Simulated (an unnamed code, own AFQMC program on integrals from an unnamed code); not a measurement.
# SiGeS (triplet): quantum Monte Carlo beside coupled cluster at angle Ge1–Si2–S3 = 101.4°, cc-pVDZ, part 2 of 2

unnamed code, Gaussian basis, and an in-house AFQMC program on its integrals; all values are calculated; cc-pVDZ, frozen cores.

## Step 8: CCSD(T) on UHF

The input, in.yaml:

```yaml
crystal:
  periodic: [false, false, false]
  atoms:
    - {symbol: Ge, position_ang: [0.367637, 0.000000, 1.172311]}
    - {symbol: Si, position_ang: [-1.097310, 0.000000, -0.617504]}
    - {symbol: S, position_ang: [0.128282, 0.000000, -2.114885]}
basis:
  gaussian: {orbitals: cc-pVDZ}
magnetization: {spin_polarized: true, initial_magnetization: 2}
correlation: {method: ccsd_t, electrons: outside_noble_gas, hamiltonian_folder: ham}
```

Launch:

```console
> dft run in.yaml --threads 1 --pin off --events-out ev --progress --plain --max-ram 1382MiB
```

Output:

```text
Functional definition: HF
  name "HF"
  cite "Fock, Z. Phys. 61, 126 (1930) doi:10.1007/BF01340294"
  parent pbe
  exchange = exact_x
  correlation = 0
706 factors; integrals over basis functions are off by at most 9.7e-4 eV
mean field evaluation 1: about -75149.3228 eV, gradient 1.3e1 eV
mean field evaluation 2: about -75149.3316 eV, gradient 1.3e1 eV
mean field evaluation 4: about -75151.3127 eV, gradient 2.3e0 eV
mean field evaluation 8: about -75151.5239 eV, gradient 2.7e-1 eV
mean field evaluation 16: about -75150.5525 eV, gradient 9.7e0 eV
mean field evaluation 32: about -75151.5311 eV, gradient 9.1e-3 eV
mean field evaluation 64: about -75150.2523 eV, gradient 5.7e0 eV
mean field evaluation 96: about -75150.8015 eV, gradient 3.7e0 eV
mean field evaluation 128: about -75150.8139 eV, gradient 1.4e0 eV
mean field evaluation 160: about -75150.8833 eV, gradient 3.2e-1 eV
mean field evaluation 192: about -75149.1011 eV, gradient 3.2e-2 eV
mean field evaluation 224: about -75149.2865 eV, gradient 3.4e-1 eV
mean field evaluation 256: about -75147.6854 eV, gradient 1.8e0 eV
mean field evaluation 288: about -75149.1992 eV, gradient 2.1e0 eV
mean field evaluation 320: about -75148.9484 eV, gradient 1.8e0 eV
mean field evaluation 352: about -75149.0457 eV, gradient 5.4e-2 eV
mean field evaluation 384: about -75147.4200 eV, gradient 8.8e0 eV
mean field evaluation 416: about -75148.9330 eV, gradient 5.1e-1 eV
mean field evaluation 448: about -75150.8757 eV, gradient 7.1e-2 eV
mean field -75151.53113418 eV, -2761.7678296437 hartree, gradient 4.6e-6 eV, S^2 2.056564; 18 other end points of the search recorded, 0 dependent functions left out
determinant -75151.53113418 eV, -2761.7678296437 hartree, with singles and doubles -75159.42694225 eV, -2762.0579952382 hartree
determinant -75150.88431615 eV, -2761.7440595194 hartree, with singles and doubles -75158.79767774 eV, -2762.0348701940 hartree
determinant -75150.62164631 eV, -2761.7344065811 hartree, with singles and doubles -75158.89504760 eV, -2762.0384484706 hartree
determinant -75149.30231937 eV, -2761.6859222104 hartree, with singles and doubles -75156.56346256 eV, -2761.9527643008 hartree
determinant -75149.24454815 eV, -2761.6837991569 hartree, with singles and doubles -75156.46614646 eV, -2761.9491880000 hartree
determinant -75149.10079534 eV, -2761.6785163387 hartree, with singles and doubles -75156.43754094 eV, -2761.9481367663 hartree
determinant -75149.04643102 eV, -2761.6765184868 hartree, with singles and doubles -75156.65363171 eV, -2761.9560779557 hartree
determinant -75148.65888989 eV, -2761.6622766129 hartree, with singles and doubles -75156.30132183 eV, -2761.9431308064 hartree
determinant -75151.53113418 eV, -2761.7678296437 hartree, with singles and doubles -75159.42919336 eV, -2762.0580779652 hartree
determinant -75150.62164631 eV, -2761.7344065811 hartree, with singles and doubles -75158.89819503 eV, -2762.0385641364 hartree
24 core orbitals not correlated: weight in the atoms' cores, before any rotation towards them, 1.000 or more for the frozen orbitals, at most 0.000 for the correlated occupied ones
reference -75151.53113418 eV, -2761.7678296437 hartree; 8, 6 occupied and 31, 33 virtual orbitals, 706 factors
second order -6.93032219 eV of doubles, -0.00000000 eV of singles
cycle   1  -7.89805984 eV  change   -6.6e-7 eV  update   2.8e-6
perturbative correction -0.38950456 eV, -0.0143140284 hartree
Total energy: -75159.81869858 eV, -2762.0723920178 hartree
```

It took 19 s on 1 thread of AMD EPYC 9R45 (Zen 5), shared host.

From the report: ⟨S²⟩ of the determinant 2.057 (pure triplet: 2.00); correlation -8.2876 eV; T1 0.031; largest double amplitude 0.05.

This run also writes the integrals to the folder ham.

## Step 9: CCSDT(Q) on UHF

Changes to in.yaml since step 8:

```diff
@@ -9,2 +9,2 @@
 magnetization: {spin_polarized: true, initial_magnetization: 2}
-correlation: {method: ccsd_t, electrons: outside_noble_gas, hamiltonian_folder: ham}
+correlation: {method: ccsdt_q, electrons: outside_noble_gas}
```

Same command.

Output:

```text
Functional definition: HF
  name "HF"
  cite "Fock, Z. Phys. 61, 126 (1930) doi:10.1007/BF01340294"
  parent pbe
  exchange = exact_x
  correlation = 0
1252 factors; integrals over basis functions are off by at most 1.3e-7 eV
mean field evaluation 1: about -75149.3228 eV, gradient 1.3e1 eV
mean field evaluation 2: about -75149.3320 eV, gradient 1.3e1 eV
mean field evaluation 4: about -75151.3131 eV, gradient 2.3e0 eV
mean field evaluation 8: about -75151.5240 eV, gradient 2.7e-1 eV
mean field evaluation 16: about -75150.5527 eV, gradient 9.7e0 eV
mean field evaluation 32: about -75151.5312 eV, gradient 9.1e-3 eV
mean field evaluation 64: about -75151.5313 eV, gradient 1.6e-6 eV
mean field evaluation 96: about -75150.8041 eV, gradient 3.7e0 eV
mean field evaluation 128: about -75150.8844 eV, gradient 5.2e-4 eV
mean field evaluation 160: about -75150.6319 eV, gradient 2.6e-1 eV
mean field evaluation 192: about -75149.0208 eV, gradient 1.1e0 eV
mean field evaluation 224: about -75149.2417 eV, gradient 1.0e-1 eV
mean field evaluation 256: about -75148.0015 eV, gradient 1.1e1 eV
mean field evaluation 288: about -75149.2049 eV, gradient 5.7e-1 eV
mean field evaluation 320: about -75149.0981 eV, gradient 4.0e-1 eV
mean field evaluation 352: about -75148.8662 eV, gradient 1.8e0 eV
mean field evaluation 384: about -75148.6588 eV, gradient 8.9e-2 eV
mean field evaluation 416: about -75148.7429 eV, gradient 6.8e-1 eV
mean field evaluation 448: about -75148.8168 eV, gradient 1.5e0 eV
mean field evaluation 480: about -75150.8755 eV, gradient 6.5e-2 eV
mean field -75151.53126694 eV, -2761.7678345226 hartree, gradient 4.0e-6 eV, S^2 2.056566; 22 other end points of the search recorded, 0 dependent functions left out
determinant -75151.53126694 eV, -2761.7678345226 hartree, with singles and doubles -75159.42708096 eV, -2762.0580003360 hartree
determinant -75150.88444678 eV, -2761.7440643203 hartree, with singles and doubles -75158.79781677 eV, -2762.0348753035 hartree
determinant -75150.62179871 eV, -2761.7344121815 hartree, with singles and doubles -75158.89520402 eV, -2762.0384542190 hartree
determinant -75149.30246451 eV, -2761.6859275439 hartree, with singles and doubles -75156.56361930 eV, -2761.9527700609 hartree
determinant -75149.24470117 eV, -2761.6838047804 hartree, with singles and doubles -75156.46629174 eV, -2761.9491933389 hartree
determinant -75149.11066520 eV, -2761.6788790495 hartree, with singles and doubles -75156.55817268 eV, -2761.9525699013 hartree
determinant -75149.10093280 eV, -2761.6785213904 hartree, with singles and doubles -75156.43769623 eV, -2761.9481424734 hartree
determinant -75149.04656370 eV, -2761.6765233628 hartree, with singles and doubles -75156.65375829 eV, -2761.9560826075 hartree
determinant -75148.65904411 eV, -2761.6622822804 hartree, with singles and doubles -75156.30147889 eV, -2761.9431365783 hartree
determinant -75151.53126694 eV, -2761.7678345226 hartree, with singles and doubles -75159.42933214 eV, -2762.0580830653 hartree
determinant -75150.62179871 eV, -2761.7344121815 hartree, with singles and doubles -75158.89835000 eV, -2762.0385698314 hartree
24 core orbitals not correlated: weight in the atoms' cores, before any rotation towards them, 1.000 or more for the frozen orbitals, at most 0.000 for the correlated occupied ones
reference -75151.53126694 eV, -2761.7678345226 hartree; 8, 6 occupied and 31, 33 virtual orbitals, 1252 factors
second order -6.93032862 eV of doubles, -0.00000000 eV of singles
cycle   1  -7.46596938 eV  change   -5.4e-1 eV  update   1.3e-1
cycle   2  -7.92023732 eV  change   -4.5e-1 eV  update   7.1e-2
cycle   3  -8.33678622 eV  change   -4.2e-1 eV  update   4.6e-2
cycle   4  -8.33532861 eV  change    1.5e-3 eV  update   1.9e-2
cycle   5  -8.32006808 eV  change    1.5e-2 eV  update   1.3e-2
cycle   6  -8.33460747 eV  change   -1.5e-2 eV  update   7.4e-3
cycle   7  -8.34411453 eV  change   -9.5e-3 eV  update   4.6e-3
cycle   8  -8.34185091 eV  change    2.3e-3 eV  update   2.5e-3
cycle   9  -8.34122675 eV  change    6.2e-4 eV  update   1.8e-3
cycle  10  -8.34271386 eV  change   -1.5e-3 eV  update   1.2e-3
cycle  11  -8.34143799 eV  change    1.3e-3 eV  update   1.1e-3
cycle  12  -8.34161565 eV  change   -1.8e-4 eV  update   9.6e-4
cycle  13  -8.34164505 eV  change   -2.9e-5 eV  update   8.2e-4
cycle  14  -8.34143314 eV  change    2.1e-4 eV  update   6.3e-4
cycle  15  -8.34203828 eV  change   -6.1e-4 eV  update   4.4e-4
cycle  16  -8.34225596 eV  change   -2.2e-4 eV  update   3.0e-4
cycle  17  -8.34240168 eV  change   -1.5e-4 eV  update   2.1e-4
cycle  18  -8.34242100 eV  change   -1.9e-5 eV  update   1.2e-4
cycle  19  -8.34242400 eV  change   -3.0e-6 eV  update   7.2e-5
cycle  20  -8.34239393 eV  change    3.0e-5 eV  update   4.6e-5
cycle  21  -8.34241555 eV  change   -2.2e-5 eV  update   3.0e-5
cycle  22  -8.34241052 eV  change    5.0e-6 eV  update   1.9e-5
cycle  23  -8.34240666 eV  change    3.9e-6 eV  update   1.2e-5
cycle  24  -8.34240937 eV  change   -2.7e-6 eV  update   6.3e-6
cycle  25  -8.34241057 eV  change   -1.2e-6 eV  update   3.7e-6
cycle  26  -8.34241148 eV  change   -9.0e-7 eV  update   2.5e-6
cycle  27  -8.34241165 eV  change   -1.8e-7 eV  update   1.5e-6
perturbative correction -0.04356475 eV, -0.0016009749 hartree
Total energy: -75159.91724334 eV, -2762.0760134711 hartree
```

Run time: 53 s. Hardware: 1 thread of AMD EPYC 9R45 (Zen 5), shared host; peak memory 0.59 GiB.

From the report: ⟨S²⟩ of the determinant 2.057 (pure triplet: 2.00); correlation -8.3860 eV; T1 0.037; largest double amplitude 0.06.

## Step 10: Phaseless AFQMC, CISD trial on UHF

It reads the integrals that the CCSD(T) run on this determinant wrote.

Launch:

```console
> afqmc ham --method phaseless --trial cisd --walkers 60 --populations 1 --least-time 40 --time-step 0.005 --steps-per-block 50 --equilibration-blocks 28 --max-blocks 300 --target-error 0.00045 --factor-cut 1e-05 --start spin_pure --seed 1584 --release-times 0.24,0.51,0.99,1.62,2.4 --release-step 0.03 --release-every 4 --taylor-order 6
```

Output:

```text
orbitals 39  electrons 8 6  factors 306 of 706
reference energy -2761.76782964 Eh
CCSD correlation -0.29024826 Eh in 18 cycles, weight of the determinant in the CISD state 0.8059
energy of the start -2762.055019 Eh
 block  time / (1/Eh)  mean weight  energy / Eh
     1     0.250  0.9998  -2762.049472
     2     0.500  0.9980  -2762.053178
     3     0.750  1.0019  -2762.057849
     4     1.000  0.9975  -2762.065233
     5     1.250  1.0024  -2762.062065
     6     1.500  1.0029  -2762.068097
     7     1.750  1.0007  -2762.067221
     8     2.000  0.9998  -2762.071543
     9     2.250  1.0003  -2762.069356
    10     2.500  1.0006  -2762.078359
    17     4.250  0.9999  -2762.071286
    25     6.250  1.0002  -2762.075774
    33     8.250  0.9992  -2762.084144
    41    10.250  1.0017  -2762.075949
    49    12.250  1.0029  -2762.073038
    57    14.250  0.9993  -2762.074103
    65    16.250  1.0010  -2762.075764
    73    18.250  1.0008  -2762.073008
    81    20.250  1.0008  -2762.086648
    89    22.250  1.0015  -2762.098870
    97    24.250  1.0009  -2762.081614
   105    26.250  1.0023  -2762.062074
   113    28.250  0.9978  -2762.076491
   121    30.250  0.9989  -2762.065330
   129    32.250  1.0025  -2762.081598
   137    34.250  0.9998  -2762.067735
   145    36.250  1.0012  -2762.070668
   153    38.250  1.0018  -2762.079048
   161    40.250  0.9983  -2762.074048
   169    42.250  1.0010  -2762.071015
   177    44.250  0.9986  -2762.063771
   185    46.250  0.9971  -2762.074893
   193    48.250  0.9992  -2762.067807
   201    50.250  1.0010  -2762.069697
   209    52.250  1.0025  -2762.061878
   217    54.250  1.0005  -2762.070366
   225    56.250  0.9968  -2762.065164
   233    58.250  1.0001  -2762.062562
   241    60.250  0.9989  -2762.073963
   249    62.250  0.9978  -2762.082385
   257    64.250  1.0017  -2762.070263
   265    66.250  1.0003  -2762.065373
   273    68.250  0.9998  -2762.068175
   281    70.250  1.0007  -2762.061050
   289    72.250  0.9981  -2762.066555
   297    74.250  1.0017  -2762.066679
   305    76.250  1.0010  -2762.075217
   313    78.250  1.0007  -2762.076223
   321    80.250  1.0015  -2762.080067
blocks merged  error / Eh  count
     1  0.000476  300
     2  0.000624  150
     4  0.000838  75
     8  0.001062  37
    16  0.001211  18
    32  0.001703  9
released: time / (1/Eh)  energy / Eh  error  mean overlap
  0.24  -2762.074532  0.001354  0.9992
  0.51  -2762.074362  0.001043  1.0032
  0.99  -2762.073236  0.001025  1.0272
  1.62  -2762.074133  0.001076  1.0186
  2.40  -2762.074717  0.001234  1.0142
energy -2762.073803 +/- 0.001211 Eh
```

Energy -75159.8571 ± 0.0330 eV. Caveats: constraint bias not in the error; error above the target. The error still grows with block length (0.0289 to 0.0464 eV), so the bar may be too small.

## Step 11: All levels side by side

On the UHF determinant, counted from CCSDT(Q) (a yardstick, not exact):

```
                                              level  energy (eV)  from CCSDT(Q) (kJ/mol)  statistical error (kJ/mol)
                                                 HF  -75151.5311                  +809.1                                     
                                                MP2  -75158.4615                  +140.5                                     
                                               CCSD  -75159.4292                   +47.1                                     
                                            CCSD(T)  -75159.8187                    +9.5                                     
                                           CCSDT(Q)  -75159.9172                     0.0                                     
Phaseless AFQMC, CISD trial, step 0.005, 60 walkers  -75159.8571                    +5.8                         3.2
```

The functionals' totals stand on their own zeros and serve differences with other points: PBE -75212.034 eV; r2SCAN -75227.276 eV; PBE0 -75214.852 eV; B3LYP -75231.158 eV; wB97M-V -75224.894 eV; B2PLYP -75210.472 eV.

## Step 12: Results

This closing draws on all 2 parts.

| quantity | value |
| --- | --- |
| CCSD(T) on UHF from CCSDT(Q) | +9.5 kJ/mol |
| Phaseless AFQMC, CISD trial on UHF from CCSDT(Q) | +5.8 ± 3.2 kJ/mol |

**Reading.** On UHF the phaseless walk with the CISD trial lies +5.8 kJ/mol from CCSDT(Q), within three error bars. Error bars are statistical and leave out the constraint, the time step and what remains of the start.
